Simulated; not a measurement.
# GaAs+ (doublet): from Hartree-Fock to the top rungs at distance Ga1–As2 = 4.195 Å, cc-pVDZ

Aim: climb from Hartree-Fock through coupled cluster and multireference methods for GaAs+ (doublet) at one geometry and basis, and see what each rung misses.

Method: cc-pVDZ, core rule «outside noble gas», up to 28 orbitals frozen; program: unnamed code, Gaussian basis.

To be run: UHF; CCSD(T) on ROHF; CCSD(T) on UHF; BCCD(T) on ROHF; CISD as a restricted active space (open shells left free, so some higher excitations enter); CCSDT(Q) on ROHF; CCSDT(Q) on UHF; CASSCF and MRCISD+Q, 3 electrons in 3 orbitals; CASSCF and NEVPT2, 3 electrons in 3 orbitals; CASSCF and MRCISD+Q, 7 electrons in 8 orbitals; CASSCF and NEVPT2, 7 electrons in 8 orbitals; Full CI.

25 further runs of the same task are left out: 2 for a known fault of the program, 20 that didn't finish, 3 set aside as unsound or not needed. Runs told in other sessions of the task aren't counted.

## Step 1: What is computed

The geometry derives from a PBE0/def2-TZVP stationary point (not a proven minimum). One bond is set to the value named and the two fragments are kept rigid. No spin-orbit coupling is included. The filled d shell of Ga, As may be among the frozen orbitals whatever the setting's name suggests.

2 atoms, charge 1, spin multiplicity 2.

Atoms are counted from 1 here; the program's logs count them from 0.

No contacts short enough for the rule that draws bonds.

In the tables R marks a restricted open-shell determinant and U an unrestricted one; 'pair' is the active space of 3 electrons in 3 orbitals; 'valence' is the active space of 7 electrons in 8 orbitals; energies count from the table's Hartree-Fock row.

## Step 2: UHF

in.yaml reads:

```yaml
crystal:
  periodic: [false, false, false]
  atoms:
    - {symbol: Ga, position_ang: [0.000000, 0.000000, 0.000000]}
    - {symbol: As, position_ang: [0.000000, 0.000000, 4.195000]}
basis:
  gaussian: {orbitals: cc-pVDZ}
total_charge: 1
magnetization: {spin_polarized: true, initial_magnetization: 1}
hamiltonian: {xc: hf}
output: {orbitals: {seedname: orbitals}}
```

Command:

```console
> dft run in.yaml --threads 1 --pin off --events-out ev --progress --plain --max-ram 2393MiB
```

Standard output:

```text
Functional definition: HF
  name "HF"
  cite "Fock, Z. Phys. 61, 126 (1930) doi:10.1007/BF01340294"
  parent pbe
  exchange = exact_x
  correlation = 0
650 factors; integrals over basis functions are off by at most 2.6e-4 eV
mean field evaluation 1: about -113119.7170 eV, gradient 6.1e0 eV
mean field evaluation 2: about -113119.7177 eV, gradient 6.1e0 eV
mean field evaluation 4: about -113120.0900 eV, gradient 5.3e-1 eV
mean field evaluation 8: about -113120.0939 eV, gradient 1.8e-5 eV
mean field evaluation 16: about -113121.1938 eV, gradient 1.4e-1 eV
mean field evaluation 32: about -113121.2050 eV, gradient 1.5e-5 eV
mean field evaluation 64: about -113117.4763 eV, gradient 2.0e0 eV
mean field evaluation 96: about -113117.1408 eV, gradient 3.0e0 eV
mean field evaluation 128: about -113120.0949 eV, gradient 3.6e-2 eV
mean field -113121.20496878 eV, -4157.1276062961 hartree, gradient 3.7e-6 eV, S^2 1.779550; 4 other end points of the search recorded, 0 dependent functions left out
reference -113121.20496878 eV, -4157.1276062961 hartree; 32, 31 occupied and 22, 23 virtual orbitals, 650 factors
Total energy: -113121.20496878 eV, -4157.1276062961 hartree
```

It took 4.3 s on 1 thread of Arm Neoverse V2, shared host.

From the report: ⟨S²⟩ of the determinant 1.780 (pure doublet: 0.75). The determinant of HF (⟨S²⟩ 1.78) is far from a pure spin state, so its energy mixes those of several spin states; that is harmless only where they are near-degenerate.

## Step 3: CCSD(T) on ROHF

in.yaml reads:

```yaml
crystal:
  periodic: [false, false, false]
  atoms:
    - {symbol: Ga, position_ang: [0.000000, 0.000000, 0.000000]}
    - {symbol: As, position_ang: [0.000000, 0.000000, 4.195000]}
basis:
  gaussian: {orbitals: cc-pVDZ}
total_charge: 1
magnetization: {spin_polarized: false, initial_magnetization: 1}
correlation: {method: ccsd_t, electrons: outside_noble_gas}
```

The command is unchanged.

Standard output, shortened:

```text
Functional definition: HF
  name "HF"
  cite "Fock, Z. Phys. 61, 126 (1930) doi:10.1007/BF01340294"
  parent pbe
[...]
650 factors; integrals over basis functions are off by at most 2.6e-4 eV
[...]
mean field -113119.99908580 eV, -4157.0832909139 hartree, gradient 7.1e-6 eV, S^2 0.750000; 15 other end points of the search recorded, 0 dependent functions left out
[...]
determinant -113119.99908580 eV, -4157.0832909139 hartree, with singles and doubles -113123.33166414 eV, -4157.2057609091 hartree
determinant -113119.62343495 eV, -4157.0694859996 hartree, with singles and doubles -113122.99984161 eV, -4157.1935666559 hartree
determinant -113119.34024393 eV, -4157.0590789218 hartree, with singles and doubles -113122.77602996 eV, -4157.1853417294 hartree
determinant -113119.99908580 eV, -4157.0832909139 hartree, with singles and doubles -113123.34609497 eV, -4157.2062912321 hartree
determinant -113119.62343495 eV, -4157.0694859996 hartree, with singles and doubles -113123.03803657 eV, -4157.1949702948 hartree
unrestricted determinant -113121.20496878 eV, -4157.1276062961 hartree, S^2 1.7795
28 core orbitals not correlated: weight in the atoms' cores, before any rotation towards them, 1.000 or more for the frozen orbitals, at most 0.000 for the correlated occupied ones
reference -113119.99908580 eV, -4157.0832909139 hartree; 4, 3 occupied and 22, 23 virtual orbitals, 650 factors
second order -2.35243241 eV of doubles, -0.05984306 eV of singles
cycle   1  -3.34700904 eV  change    1.2e-7 eV  update   3.3e-6
perturbative correction -0.07972897 eV, -0.0029299856 hartree
Total energy: -113123.42582381 eV, -4157.2092212132 hartree
```

Wall time 19 s (1 thread of Arm Neoverse V2, shared host).

From the report: correlation -3.4267 eV; T1 0.020; largest double amplitude 0.18.

## Step 4: CCSD(T) on UHF

in.yaml: that of step 3 with these lines changed.

```diff
@@ -8,3 +8,3 @@
 total_charge: 1
-magnetization: {spin_polarized: false, initial_magnetization: 1}
+magnetization: {spin_polarized: true, initial_magnetization: 1}
 correlation: {method: ccsd_t, electrons: outside_noble_gas}
```

Same command.

Standard output, shortened:

```text
Functional definition: HF
  name "HF"
  cite "Fock, Z. Phys. 61, 126 (1930) doi:10.1007/BF01340294"
  parent pbe
[...]
650 factors; integrals over basis functions are off by at most 2.6e-4 eV
[...]
mean field -113121.20496878 eV, -4157.1276062961 hartree, gradient 4.5e-9 eV, S^2 1.779550; 20 other end points of the search recorded, 0 dependent functions left out
determinant -113121.20496878 eV, -4157.1276062961 hartree, with singles and doubles -113124.22834146 eV, -4157.2387131925 hartree
determinant -113121.17291530 eV, -4157.1264283525 hartree, with singles and doubles -113124.23849395 eV, -4157.2390862896 hartree
determinant -113120.09391523 eV, -4157.0867758311 hartree, with singles and doubles -113123.33833013 eV, -4157.2060058797 hartree
determinant -113119.70919022 eV, -4157.0726374477 hartree, with singles and doubles -113123.00289674 eV, -4157.1936789300 hartree
[...]
determinant -113119.43035334 eV, -4157.0623903816 hartree, with singles and doubles -113122.90177424 eV, -4157.1899627466 hartree
determinant -113117.97833620 eV, -4157.0090297358 hartree, with singles and doubles -113120.81376022 eV, -4157.1132296465 hartree
determinant -113117.92152704 eV, -4157.0069420378 hartree, with singles and doubles -113120.80017045 eV, -4157.1127302318 hartree
28 core orbitals not correlated: weight in the atoms' cores, before any rotation towards them, 1.000 or more for the frozen orbitals, at most 0.000 for the correlated occupied ones
reference -113121.20496878 eV, -4157.1276062961 hartree; 4, 3 occupied and 22, 23 virtual orbitals, 650 factors
second order -1.94452243 eV of doubles, -0.00000000 eV of singles
cycle   1  -3.04100320 eV  change    1.8e-6 eV  update   1.8e-6
perturbative correction -0.27247707 eV, -0.0100133475 hartree
WARN: the results are in doubt because among natural orbitals the method converges to other amplitudes
Total energy: -113124.51844905 eV, -4157.2493744499 hartree
In doubt: among natural orbitals the method converges to other amplitudes
```

Run time: 37 s. Hardware: 1 thread of Arm Neoverse V2, shared host.

From the report: ⟨S²⟩ of the determinant 1.780 (pure doublet: 0.75); correlation -3.3135 eV; T1 0.009; largest double amplitude 0.29. The determinant of CCSD(T) (⟨S²⟩ 1.78) is far from a pure spin state, so its energy mixes those of several spin states; high orders of coupled cluster remove much of that, low ones don't. Mind the lines of doubt at the end of the log.

## Step 5: BCCD(T) on ROHF

in.yaml: that of step 4 with these lines changed.

```diff
@@ -8,3 +8,3 @@
 total_charge: 1
-magnetization: {spin_polarized: true, initial_magnetization: 1}
-correlation: {method: ccsd_t, electrons: outside_noble_gas}
+magnetization: {spin_polarized: false, initial_magnetization: 1}
+correlation: {method: bccd_t, electrons: outside_noble_gas}
```

Same command.

Standard output, shortened:

```text
Functional definition: HF
  name "HF"
  cite "Fock, Z. Phys. 61, 126 (1930) doi:10.1007/BF01340294"
  parent pbe
[...]
650 factors; integrals over basis functions are off by at most 2.6e-4 eV
[...]
mean field -113119.99908580 eV, -4157.0832909139 hartree, gradient 7.1e-6 eV, S^2 0.750000; 15 other end points of the search recorded, 0 dependent functions left out
[...]
determinant -113119.99908580 eV, -4157.0832909139 hartree, with singles and doubles -113123.33166414 eV, -4157.2057609091 hartree
determinant -113119.62343495 eV, -4157.0694859996 hartree, with singles and doubles -113122.99984161 eV, -4157.1935666559 hartree
determinant -113119.34024393 eV, -4157.0590789218 hartree, with singles and doubles -113122.77602996 eV, -4157.1853417294 hartree
determinant -113119.99908580 eV, -4157.0832909139 hartree, with singles and doubles -113123.34609497 eV, -4157.2062912321 hartree
determinant -113119.62343495 eV, -4157.0694859996 hartree, with singles and doubles -113123.03803657 eV, -4157.1949702948 hartree
unrestricted determinant -113121.20496878 eV, -4157.1276062961 hartree, S^2 1.7795
28 core orbitals not correlated: weight in the atoms' cores, before any rotation towards them, 1.000 or more for the frozen orbitals, at most 0.000 for the correlated occupied ones
reference -113119.99908580 eV, -4157.0832909139 hartree; 4, 3 occupied and 22, 23 virtual orbitals, 650 factors
second order -2.35243241 eV of doubles, -0.05984306 eV of singles
cycle   1  -3.34905640 eV  change   -2.0e-3 eV  update   2.6e-3
[...]
cycle  12  -3.34723627 eV  change    3.2e-6 eV  update   3.1e-6
perturbative correction -0.07832354 eV, -0.0028783371 hartree
Total energy: -113123.42464561 eV, -4157.2091779151 hartree
```

Run time: 19 s. Hardware: 1 thread of Arm Neoverse V2, shared host.

From the report: correlation -3.4256 eV; largest double amplitude 0.18.

## Step 6: CISD as a restricted active space (open shells left free, so some higher excitations enter)

in.yaml: that of step 5 with these lines changed.

```diff
@@ -9,2 +9,2 @@
 magnetization: {spin_polarized: false, initial_magnetization: 1}
-correlation: {method: bccd_t, electrons: outside_noble_gas}
+correlation: {active_space: {ras: {orbitals: [3, 1, 22], electrons: 7, max_holes: 2, max_particles: 2}, fixed_orbitals: true}}
```

The command is unchanged.

Standard output, shortened:

```text
Functional definition: HF
  name "HF"
  cite "Fock, Z. Phys. 61, 126 (1930) doi:10.1007/BF01340294"
  parent pbe
[...]
650 factors; integrals over basis functions are off by at most 2.6e-4 eV
[...]
mean field -113119.99908580 eV, -4157.0832909139 hartree, gradient 7.1e-6 eV, S^2 0.750000; 15 other end points of the search recorded, 0 dependent functions left out
reference -113119.99908580 eV, -4157.0832909139 hartree; 32, 31 occupied and 22, 23 virtual orbitals, 650 factors
state -113123.09910418 eV, -4157.1972144880 hartree
Total energy: -113123.09910418 eV, -4157.1972144880 hartree
```

Wall time 5.5 s (1 thread of Arm Neoverse V2, shared host).

From the report: 3,342 determinants.

## Step 7: CCSDT(Q) on ROHF

in.yaml: that of step 6 with these lines changed.

```diff
@@ -9,2 +9,2 @@
 magnetization: {spin_polarized: false, initial_magnetization: 1}
-correlation: {active_space: {ras: {orbitals: [3, 1, 22], electrons: 7, max_holes: 2, max_particles: 2}, fixed_orbitals: true}}
+correlation: {method: ccsdt_q, electrons: outside_noble_gas}
```

Same command.

Standard output, shortened:

```text
Functional definition: HF
  name "HF"
  cite "Fock, Z. Phys. 61, 126 (1930) doi:10.1007/BF01340294"
  parent pbe
[...]
1019 factors; integrals over basis functions are off by at most 1.2e-7 eV
[...]
mean field -113119.99909030 eV, -4157.0832910794 hartree, gradient 9.6e-6 eV, S^2 0.750000; 15 other end points of the search recorded, 0 dependent functions left out
[...]
determinant -113119.99909030 eV, -4157.0832910794 hartree, with singles and doubles -113123.33166691 eV, -4157.2057610107 hartree
determinant -113119.62344175 eV, -4157.0694862498 hartree, with singles and doubles -113122.99983583 eV, -4157.1935664435 hartree
determinant -113119.34025165 eV, -4157.0590792056 hartree, with singles and doubles -113122.77601763 eV, -4157.1853412762 hartree
determinant -113119.99909030 eV, -4157.0832910794 hartree, with singles and doubles -113123.34609832 eV, -4157.2062913554 hartree
determinant -113119.62344175 eV, -4157.0694862498 hartree, with singles and doubles -113123.03804076 eV, -4157.1949704487 hartree
unrestricted determinant -113121.20497567 eV, -4157.1276065493 hartree, S^2 1.7795
28 core orbitals not correlated: weight in the atoms' cores, before any rotation towards them, 1.000 or more for the frozen orbitals, at most 0.000 for the correlated occupied ones
reference -113119.99909030 eV, -4157.0832910794 hartree; 4, 3 occupied and 22, 23 virtual orbitals, 1019 factors
second order -2.35244030 eV of doubles, -0.05984296 eV of singles
cycle   1  -2.99223386 eV  change   -5.8e-1 eV  update   8.1e-2
[...]
cycle   2  -3.47868130 eV  change    3.3e-9 eV  update   3.1e-7
perturbative correction -0.00821735 eV, -0.0003019822 hartree
Total energy: -113123.48598896 eV, -4157.2114322415 hartree
```

Run time: 34 s. Hardware: 1 thread of Arm Neoverse V2, shared host; peak memory 0.25 GiB.

From the report: correlation -3.4869 eV; T1 0.020; largest double amplitude 0.31.

## Step 8: CCSDT(Q) on UHF

in.yaml: that of step 7 with these lines changed.

```diff
@@ -8,3 +8,3 @@
 total_charge: 1
-magnetization: {spin_polarized: false, initial_magnetization: 1}
+magnetization: {spin_polarized: true, initial_magnetization: 1}
 correlation: {method: ccsdt_q, electrons: outside_noble_gas}
```

Same command.

Standard output, shortened:

```text
Functional definition: HF
  name "HF"
  cite "Fock, Z. Phys. 61, 126 (1930) doi:10.1007/BF01340294"
  parent pbe
[...]
1019 factors; integrals over basis functions are off by at most 1.2e-7 eV
[...]
mean field -113121.20497567 eV, -4157.1276065493 hartree, gradient 4.0e-10 eV, S^2 1.779550; 20 other end points of the search recorded, 0 dependent functions left out
determinant -113121.20497567 eV, -4157.1276065493 hartree, with singles and doubles -113124.22834509 eV, -4157.2387133261 hartree
determinant -113121.17292250 eV, -4157.1264286169 hartree, with singles and doubles -113124.23849637 eV, -4157.2390863787 hartree
determinant -113120.09391956 eV, -4157.0867759904 hartree, with singles and doubles -113123.33833235 eV, -4157.2060059611 hartree
determinant -113119.70919703 eV, -4157.0726376982 hartree, with singles and doubles -113123.00289106 eV, -4157.1936787211 hartree
[...]
determinant -113117.97834507 eV, -4157.0090300616 hartree, with singles and doubles -113120.81377183 eV, -4157.1132300734 hartree
determinant -113117.92153564 eV, -4157.0069423538 hartree, with singles and doubles -113120.80016195 eV, -4157.1127299195 hartree
28 core orbitals not correlated: weight in the atoms' cores, before any rotation towards them, 1.000 or more for the frozen orbitals, at most 0.000 for the correlated occupied ones
reference -113121.20497567 eV, -4157.1276065493 hartree; 4, 3 occupied and 22, 23 virtual orbitals, 1019 factors
second order -1.94452507 eV of doubles, -0.00000000 eV of singles
cycle   1  -2.48794797 eV  change   -5.4e-1 eV  update   7.8e-2
[...]
perturbative correction -0.00955387 eV, -0.0003510981 hartree
the amplitudes ended above the screening CCSD energy; trying again from the screening CCSD amplitudes
[...]
cycle  25  -3.67314938 eV  change    4.6e-7 eV  update   3.7e-7
WARN: the amplitudes ended 0.833 eV above the screening CCSD of this reference; a lower solution may exist
Total energy: -113123.42294072 eV, -4157.2091152615 hartree
```

Run time: 61 s. Hardware: 1 thread of Arm Neoverse V2, shared host.

From the report: ⟨S²⟩ of the determinant 1.780 (pure doublet: 0.75); correlation -2.2180 eV; T1 0.030; largest double amplitude 0.38. The determinant of CCSDT(Q) (⟨S²⟩ 1.78) is far from a pure spin state, so its energy mixes those of several spin states; high orders of coupled cluster remove much of that, low ones don't. The report marks this result as in doubt.

## Step 9: CASSCF and MRCISD+Q, 3 electrons in 3 orbitals

in.yaml reads:

```yaml
crystal:
  periodic: [false, false, false]
  atoms:
    - {symbol: Ga, position_ang: [0.000000, 0.000000, 0.000000]}
    - {symbol: As, position_ang: [0.000000, 0.000000, 4.195000]}
basis:
  gaussian: {orbitals: cc-pVDZ}
total_charge: 1
magnetization: {spin_polarized: false, initial_magnetization: 1}
correlation: {method: fic_mrcisd_q, electrons: outside_noble_gas, active_space: {window: {electrons: 3, orbitals: 3}}}
```

Same command.

Standard output, shortened:

```text
Functional definition: HF
  name "HF"
  cite "Fock, Z. Phys. 61, 126 (1930) doi:10.1007/BF01340294"
  parent pbe
[...]
650 factors; integrals over basis functions are off by at most 2.6e-4 eV
[...]
mean field -113119.99908580 eV, -4157.0832909139 hartree, gradient 7.1e-6 eV, S^2 0.750000; 15 other end points of the search recorded, 0 dependent functions left out
reference -113119.99908580 eV, -4157.0832909139 hartree; 32, 31 occupied and 22, 23 virtual orbitals, 650 factors
state -113120.41136582 eV, -4157.0984419251 hartree
contracted CI cycle   1: correlation 0.00000000 eV, 0.0000000000 hartree, residual 9.76e0 eV
contracted CI cycle   2: correlation -2.55804257 eV, -0.0940063305 hartree, residual 2.20e0 eV
contracted CI cycle   3: correlation -2.71225810 eV, -0.0996736468 hartree, residual 7.95e-1 eV
contracted CI cycle   4: correlation -2.73925120 eV, -0.1006656248 hartree, residual 5.33e-1 eV
[...]
contracted CI cycle   6: correlation -2.92580934 eV, -0.1075215101 hartree, residual 1.92e-2 eV
contracted CI cycle   7: correlation -2.92582251 eV, -0.1075219940 hartree, residual 7.28e-3 eV
contracted CI cycle   8: correlation -2.92582418 eV, -0.1075220556 hartree, residual 2.67e-3 eV
contracted CI cycle   9: correlation -2.92582440 eV, -0.1075220636 hartree, residual 9.16e-4 eV
contracted CI cycle  10: correlation -2.92582443 eV, -0.1075220645 hartree, residual 2.69e-4 eV
state -113120.32854083 eV, -4157.0953981628 hartree; corrected -113123.53243296 eV, -4157.2131390269 hartree
state -113120.32854083 eV, -4157.0953981628 hartree; corrected -113123.53243296 eV, -4157.2131390269 hartree
the orbitals are reached from a further start. From the first start the search ends at -113120.41112098 eV, -4157.0984329273 hartree
WARN: the results are in doubt because another end's mean lies 0.083 eV lower, and its corrected mean 0.058 eV higher
Total energy: -113123.53243296 eV, -4157.2131390269 hartree
In doubt: another end's mean lies 0.083 eV lower, and its corrected mean 0.058 eV higher
```

Run time: 15 s. Hardware: 1 thread of Arm Neoverse V2, shared host.

From the report: 2 determinants; active occupations 1.51, 1.00, 0.49. Mind the lines of doubt at the end of the log.

## Step 10: CASSCF and NEVPT2, 3 electrons in 3 orbitals

in.yaml: that of step 9 with these lines changed.

```diff
@@ -9,2 +9,2 @@
 magnetization: {spin_polarized: false, initial_magnetization: 1}
-correlation: {method: fic_mrcisd_q, electrons: outside_noble_gas, active_space: {window: {electrons: 3, orbitals: 3}}}
+correlation: {method: sc_nevpt2, electrons: outside_noble_gas, active_space: {window: {electrons: 3, orbitals: 3}}}
```

The command is unchanged.

Standard output, shortened:

```text
Functional definition: HF
  name "HF"
  cite "Fock, Z. Phys. 61, 126 (1930) doi:10.1007/BF01340294"
  parent pbe
[...]
650 factors; integrals over basis functions are off by at most 2.6e-4 eV
[...]
mean field -113119.99908580 eV, -4157.0832909139 hartree, gradient 7.1e-6 eV, S^2 0.750000; 15 other end points of the search recorded, 0 dependent functions left out
reference -113119.99908580 eV, -4157.0832909139 hartree; 32, 31 occupied and 22, 23 virtual orbitals, 650 factors
state -113120.41136582 eV, -4157.0984419251 hartree
state -113120.41136582 eV, -4157.0984419251 hartree; corrected -113122.51410648 eV, -4157.1757162192 hartree
state -113120.35691760 eV, -4157.0964409900 hartree
state -113120.35691760 eV, -4157.0964409900 hartree; corrected -113122.49960803 eV, -4157.1751834111 hartree
state -113120.41136582 eV, -4157.0984419251 hartree; corrected -113122.51410648 eV, -4157.1757162192 hartree
state -113120.32854083 eV, -4157.0953981628 hartree
state -113120.32854083 eV, -4157.0953981628 hartree; corrected -113122.73030169 eV, -4157.1836612467 hartree
state -113120.32854083 eV, -4157.0953981628 hartree; corrected -113122.73030169 eV, -4157.1836612467 hartree
the orbitals are reached from a further start. From the first start the search ends at -113120.41112098 eV, -4157.0984329273 hartree
WARN: the results are in doubt because another end's mean lies 0.083 eV lower, and its corrected mean 0.216 eV higher
Total energy: -113122.73030169 eV, -4157.1836612467 hartree
In doubt: another end's mean lies 0.083 eV lower, and its corrected mean 0.216 eV higher
```

Run time: 15 s. Hardware: 1 thread of Arm Neoverse V2, shared host.

From the report: 2 determinants; active occupations 1.51, 1.00, 0.49. The program marks this result as in doubt; its last lines say why.

[end of part 1 of 2]
